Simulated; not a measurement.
# CH7NOSi: one molecule under many settings

How do the results and run time of CH7NOSi respond when the settings are drawn wide?

Program: an electronic-structure code, Gaussian basis. Level of theory: the settings change from run to run. These are calculated values, not measurements.

**1. The molecule**

The geometry comes from an earlier relaxation with PBE0-D4 in a triple-zeta def2 set; it is a stationary point, not always the lowest conformer.

11 atoms, charge 0, spin multiplicity 1.

Atoms are counted from 1 here; the program's logs count them from 0.

Bond lengths: C1–N2 1.446 Å, C1–H5 1.097 Å, C1–H6 1.093 Å, C1–H7 1.094 Å, N2–Si3 1.705 Å, N2–H8 1.008 Å, Si3–O4 1.652 Å, Si3–H9 1.479 Å, Si3–H10 1.489 Å, O4–H11 0.958 Å. Angles: N2–C1–H5 113.4°, N2–C1–H6 109.4°, N2–C1–H7 111.4°, H5–C1–H6 107.5°, H5–C1–H7 107.9°, H6–C1–H7 107.0°, C1–N2–Si3 125.5°, C1–N2–H8 113.7°, Si3–N2–H8 118.5°, N2–Si3–O4 118.0°, N2–Si3–H9 107.7°, N2–Si3–H10 105.4°, O4–Si3–H9 103.4°, O4–Si3–H10 108.6°, H9–Si3–H10 114.2°, Si3–O4–H11 117.8°.

**2. PBE-QIDH/ANO-RCC-VTZP**

This run has unrestricted orbitals, atoms shaken by 0.15 Å.

File in.yaml:

```yaml
crystal:
  periodic: [false, false, false]
  atoms:
    - {symbol: C, position_ang: [-0.994727, 0.979159, -0.505034]}
    - {symbol: N, position_ang: [-0.562008, 0.120553, 0.601465]}
    - {symbol: Si, position_ang: [1.031628, -0.691158, 0.335402]}
    - {symbol: O, position_ang: [1.174141, -1.867841, -0.787603]}
    - {symbol: H, position_ang: [-1.862309, 0.610308, -1.344225]}
    - {symbol: H, position_ang: [-0.226427, 1.508590, -0.777997]}
    - {symbol: H, position_ang: [-1.892651, 1.911205, 0.484096]}
    - {symbol: H, position_ang: [-1.231997, -0.313152, 0.986893]}
    - {symbol: H, position_ang: [1.123374, -1.683874, 1.927413]}
    - {symbol: H, position_ang: [2.077720, 0.494864, 0.149177]}
    - {symbol: H, position_ang: [1.428527, -1.379346, -1.541680]}
basis:
  gaussian: {orbitals: ANO-RCC-VTZP}
magnetization: {spin_polarized: true, initial_magnetization: 0}
hamiltonian: {xc: {name: PBE-QIDH}}
```

Command:

```bash
dft run in.yaml --threads 2 --pin off --events-out ev --progress --plain --max-ram 4352MiB
```

What it wrote:

```text
Functional definition: PBE-QIDH
  name "PBE-QIDH"
  cite "Brémond, Sancho-García, Pérez-Jiménez & Adamo, J. Chem. Phys. 141, 031101 (2014) doi:10.1063/1.4890314"
  cite "Perdew, Burke & Ernzerhof, Phys. Rev. Lett. 77, 3865 (1996) doi:10.1103/PhysRevLett.77.3865"
  parameter a = 3^(-1/3)
  parameter c = 1/3
  exchange = (1 - a)*pbe_x + a*exact_x
  correlation = (1 - c)*pbe_c + c*(mp2_os + mp2_ss)
1283 factors; integrals over basis functions are off by at most 1.0e-3 eV
mean field evaluation 1: about -12558.7799 eV, gradient 4.0e1 eV
mean field evaluation 2: about -12558.8663 eV, gradient 4.0e1 eV
mean field evaluation 4: about -12564.9538 eV, gradient 2.1e0 eV
mean field evaluation 8: about -12564.9878 eV, gradient 2.6e-1 eV
mean field evaluation 16: about -12564.9881 eV, gradient 6.5e-5 eV
mean field evaluation 32: about -12564.9284 eV, gradient 6.6e-1 eV
mean field -12564.98813499 eV, -461.7547971060 hartree, gradient 5.8e-6 eV, S^2 0.000000; 2 other end points of the search recorded, 0 dependent functions left out
8 core orbitals not correlated: weight in the atoms' cores, before any rotation towards them, 1.000 or more for the frozen orbitals, at most 0.000 for the correlated occupied ones
reference -12564.98815802 eV, -461.7547979524 hartree; 13, 13 occupied and 201, 201 virtual orbitals, 1283 factors
second order -23.81644902 eV of doubles, -0.00000000 eV of singles
Total energy: -12572.92697436 eV, -462.0465440718 hartree
Relativity: scalar
```

Wall time 26 s (2 threads of Arm Neoverse V2, shared host); peak memory 0.75 GiB.

⟨S²⟩ 0.000.

**3. B3LYP5/aug-cc-pVTZ**

File in.yaml:

```yaml
crystal:
  periodic: [false, false, false]
  atoms:
    - {symbol: C, position_ang: [-1.110041, 1.070246, -0.269718]}
    - {symbol: N, position_ang: [-0.615588, -0.029206, 0.528698]}
    - {symbol: Si, position_ang: [0.973716, -0.645376, 0.489722]}
    - {symbol: O, position_ang: [1.353392, -1.734323, -0.692835]}
    - {symbol: H, position_ang: [-1.640544, 0.746958, -1.174166]}
    - {symbol: H, position_ang: [-0.270416, 1.694601, -0.586123]}
    - {symbol: H, position_ang: [-1.785675, 1.709471, 0.306974]}
    - {symbol: H, position_ang: [-1.343985, -0.602044, 0.924861]}
    - {symbol: H, position_ang: [1.190481, -1.406913, 1.739150]}
    - {symbol: H, position_ang: [1.855315, 0.544623, 0.340092]}
    - {symbol: H, position_ang: [1.458646, -1.405037, -1.586056]}
basis:
  gaussian: {orbitals: aug-cc-pVTZ}
hamiltonian: {xc: {name: B3LYP5}}
output: {forces: true}
```

Launched as before.

What it wrote, shortened:

```text
Functional definition: B3LYP5
  name "B3LYP5"
  cite "Stephens, Devlin, Chabalowski & Frisch, J. Phys. Chem. 98, 11623 (1994) doi:10.1021/j100096a001"
  cite "Becke, Phys. Rev. A 38, 3098 (1988) doi:10.1103/PhysRevA.38.3098"
  cite "Lee, Yang & Parr, Phys. Rev. B 37, 785 (1988) doi:10.1103/PhysRevB.37.785"
  cite "Vosko, Wilk & Nusair, Can. J. Phys. 58, 1200 (1980) doi:10.1139/p80-159"
[...]
1415 factors; their error is unknown
[...]
mean field -12566.32274844 eV, -461.8038432456 hartree, gradient 1.9e-5 eV, S^2 0.000000; 0 other end points of the search recorded, 0 dependent functions left out
[...]
reference -12566.32306717 eV, -461.8038549589 hartree; 21, 21 occupied and 328, 328 virtual orbitals, 1415 factors
Total energy: -12566.32306717 eV, -461.8038549589 hartree
Atom 0 at    -1.110041     1.070246    -0.269718 Å, force    -0.139653     0.306982    -0.192019 eV/Å
Atom 1 at    -0.615588    -0.029206     0.528698 Å, force    -0.195870    -0.124413     0.138006 eV/Å
Atom 2 at     0.973716    -0.645376     0.489722 Å, force     0.249467     0.170320     0.448694 eV/Å
Atom 3 at     1.353392    -1.734323    -0.692835 Å, force     0.090815    -0.280945    -0.295337 eV/Å
Atom 4 at    -1.640544     0.746958    -1.174166 Å, force     0.013156     0.025501     0.032102 eV/Å
Atom 5 at    -0.270416     1.694601    -0.586123 Å, force    -0.056055    -0.015916     0.004964 eV/Å
Atom 6 at    -1.785675     1.709471     0.306974 Å, force     0.018685    -0.022976    -0.036263 eV/Å
Atom 7 at    -1.343985    -0.602044     0.924861 Å, force    -0.016914    -0.007275     0.023259 eV/Å
Atom 8 at     1.190481    -1.406913     1.739150 Å, force     0.011417     0.018914    -0.029014 eV/Å
Atom 9 at     1.855315     0.544623     0.340092 Å, force    -0.002559    -0.040942     0.008982 eV/Å
Atom 10 at     1.458646    -1.405037    -1.586056 Å, force     0.027511    -0.029249    -0.103375 eV/Å
Dipole moment:    -0.257318     0.237202    -0.212308 e Å
```

Wall time 12 s (2 threads of Arm Neoverse V2, shared host); peak memory 1.3 GiB.

Largest force 0.541 eV/Å, dipole 1.97 D.

**4. B97/def2-TZVPP**

in.yaml: that of step 3 with these lines changed.

```diff
@@ -15,4 +15,4 @@
 basis:
-  gaussian: {orbitals: aug-cc-pVTZ}
-hamiltonian: {xc: {name: B3LYP5}}
+  gaussian: {orbitals: def2-TZVPP}
+hamiltonian: {xc: {name: B97}}
 output: {forces: true}
```

Launched as before.

What it wrote, shortened:

```text
Functional definition: B97
  name "B97"
  cite "Becke, J. Chem. Phys. 107, 8554 (1997) doi:10.1063/1.475007"
[...]
      + integral(e_c_pw_opposite_spin*poly(b97_u_opposite, cos0, cos1, cos2))
1190 factors; their error is unknown
[...]
mean field -12567.26435318 eV, -461.8384465817 hartree, gradient 1.6e-5 eV, S^2 0.000000; 0 other end points of the search recorded, 0 dependent functions left out
[...]
reference -12567.26438033 eV, -461.8384475792 hartree; 21, 21 occupied and 212, 212 virtual orbitals, 1190 factors
Total energy: -12567.26438033 eV, -461.8384475792 hartree
Atom 0 at    -1.110041     1.070246    -0.269718 Å, force    -0.110007     0.234966    -0.153125 eV/Å
Atom 1 at    -0.615588    -0.029206     0.528698 Å, force    -0.012505    -0.136372     0.152159 eV/Å
Atom 2 at     0.973716    -0.645376     0.489722 Å, force     0.147076     0.065117     0.185187 eV/Å
Atom 3 at     1.353392    -1.734323    -0.692835 Å, force     0.063295    -0.146801    -0.176703 eV/Å
Atom 4 at    -1.640544     0.746958    -1.174166 Å, force    -0.024437     0.002447    -0.029934 eV/Å
Atom 5 at    -0.270416     1.694601    -0.586123 Å, force     0.004677     0.022787    -0.013804 eV/Å
Atom 6 at    -1.785675     1.709471     0.306974 Å, force    -0.028415     0.022111     0.006935 eV/Å
Atom 7 at    -1.343985    -0.602044     0.924861 Å, force    -0.048456    -0.034451     0.032069 eV/Å
Atom 8 at     1.190481    -1.406913     1.739150 Å, force     0.005617     0.012712    -0.013778 eV/Å
Atom 9 at     1.855315     0.544623     0.340092 Å, force    -0.003617    -0.022184     0.017581 eV/Å
Atom 10 at     1.458646    -1.405037    -1.586056 Å, force     0.006773    -0.020332    -0.006588 eV/Å
Dipole moment:    -0.269632     0.226821    -0.228202 e Å
```

It took 8.5 s on 2 threads of Arm Neoverse V2, shared host; peak memory 0.6 GiB.

Largest force 0.301 eV/Å, dipole 2.02 D.

**5. SVWN5/def2-SVPD**

Set apart from the defaults: a point charge of 2.00 e beside it.

in.yaml: that of step 4 with these lines changed.

```diff
@@ -15,4 +15,4 @@
 basis:
-  gaussian: {orbitals: def2-TZVPP}
-hamiltonian: {xc: {name: B97}}
+  gaussian: {orbitals: def2-SVPD, point_charges: [{charge: 2.00, position_ang: [5.078, 0.989, -0.293]}]}
+hamiltonian: {xc: {name: SVWN5}}
 output: {forces: true}
```

Same command.

What it wrote, shortened:

```text
Functional definition: SVWN5
  name "SVWN5"
  cite "Dirac, Proc. Camb. Phil. Soc. 26, 376 (1930) doi:10.1017/S0305004100016108"
  cite "Slater, Phys. Rev. 81, 385 (1951) doi:10.1103/PhysRev.81.385"
  cite "Vosko, Wilk & Nusair, Can. J. Phys. 58, 1200 (1980) doi:10.1139/p80-159"
[...]
1205 factors; their error is unknown
[...]
mean field -12493.43657482 eV, -459.1253257692 hartree, gradient 4.1e-5 eV, S^2 0.000000; 0 other end points of the search recorded, 0 dependent functions left out
[...]
reference -12493.43661822 eV, -459.1253273641 hartree; 21, 21 occupied and 122, 122 virtual orbitals, 1205 factors
Total energy: -12493.43661822 eV, -459.1253273641 hartree
Atom 0 at    -1.110041     1.070246    -0.269718 Å, force     0.107449    -0.415071     0.276840 eV/Å
Atom 1 at    -0.615588    -0.029206     0.528698 Å, force     0.913473     0.726703    -0.738071 eV/Å
Atom 2 at     0.973716    -0.645376     0.489722 Å, force    -1.712260    -0.840577     0.751903 eV/Å
Atom 3 at     1.353392    -1.734323    -0.692835 Å, force     0.845432    -0.094528     0.208400 eV/Å
Atom 4 at    -1.640544     0.746958    -1.174166 Å, force    -0.234826    -0.176230    -0.375834 eV/Å
Atom 5 at    -0.270416     1.694601    -0.586123 Å, force     0.420118     0.375425    -0.195426 eV/Å
Atom 6 at    -1.785675     1.709471     0.306974 Å, force    -0.294900     0.280697     0.271932 eV/Å
Atom 7 at    -1.343985    -0.602044     0.924861 Å, force    -0.470726    -0.478316     0.588326 eV/Å
Atom 8 at     1.190481    -1.406913     1.739150 Å, force     0.301279    -0.038504     0.192131 eV/Å
Atom 9 at     1.855315     0.544623     0.340092 Å, force     1.218191     0.941975    -0.247220 eV/Å
Atom 10 at     1.458646    -1.405037    -1.586056 Å, force    -0.206524    -0.007611    -0.955027 eV/Å
Dipole moment:    -1.131442     0.040280    -0.141829 e Å
```

Wall time 1.4 s (2 threads of Arm Neoverse V2, shared host).

Largest force 2.050 eV/Å, dipole 5.48 D.

**6. SVWN5/cc-pVDZ**

in.yaml: that of step 5 with these lines changed.

```diff
@@ -15,3 +15,3 @@
 basis:
-  gaussian: {orbitals: def2-SVPD, point_charges: [{charge: 2.00, position_ang: [5.078, 0.989, -0.293]}]}
+  gaussian: {orbitals: cc-pVDZ}
 hamiltonian: {xc: {name: SVWN5}}
```

Same command.

What it wrote, shortened:

```text
Functional definition: SVWN5
  name "SVWN5"
  cite "Dirac, Proc. Camb. Phil. Soc. 26, 376 (1930) doi:10.1017/S0305004100016108"
  cite "Slater, Phys. Rev. 81, 385 (1951) doi:10.1103/PhysRev.81.385"
  cite "Vosko, Wilk & Nusair, Can. J. Phys. 58, 1200 (1980) doi:10.1139/p80-159"
[...]
1157 factors; their error is unknown
[...]
mean field -12497.53799740 eV, -459.2760502690 hartree, gradient 5.5e-5 eV, S^2 0.000000; 0 other end points of the search recorded, 0 dependent functions left out
[...]
reference -12497.53803108 eV, -459.2760515068 hartree; 21, 21 occupied and 74, 74 virtual orbitals, 1157 factors
Total energy: -12497.53803108 eV, -459.2760515068 hartree
Atom 0 at    -1.110041     1.070246    -0.269718 Å, force     0.256901    -0.744873     0.494437 eV/Å
Atom 1 at    -0.615588    -0.029206     0.528698 Å, force    -0.053265     0.818950    -0.334413 eV/Å
Atom 2 at     0.973716    -0.645376     0.489722 Å, force     0.071804     0.388290     0.308956 eV/Å
Atom 3 at     1.353392    -1.734323    -0.692835 Å, force     0.150882    -1.132866     0.110086 eV/Å
Atom 4 at    -1.640544     0.746958    -1.174166 Å, force    -0.325404    -0.131219    -0.553561 eV/Å
Atom 5 at    -0.270416     1.694601    -0.586123 Å, force     0.516489     0.366178    -0.184983 eV/Å
Atom 6 at    -1.785675     1.709471     0.306974 Å, force    -0.404906     0.406002     0.308931 eV/Å
Atom 7 at    -1.343985    -0.602044     0.924861 Å, force    -0.552272    -0.483341     0.327789 eV/Å
Atom 8 at     1.190481    -1.406913     1.739150 Å, force     0.035345    -0.250163     0.344500 eV/Å
Atom 9 at     1.855315     0.544623     0.340092 Å, force     0.219685     0.424025    -0.012771 eV/Å
Atom 10 at     1.458646    -1.405037    -1.586056 Å, force     0.084742     0.339017    -0.808970 eV/Å
Dipole moment:    -0.284684     0.211701    -0.246604 e Å
```

It took 0.9 s on 2 threads of Arm Neoverse V2, shared host.

Largest force 1.148 eV/Å, dipole 2.08 D.

[end of part 1 of 2]
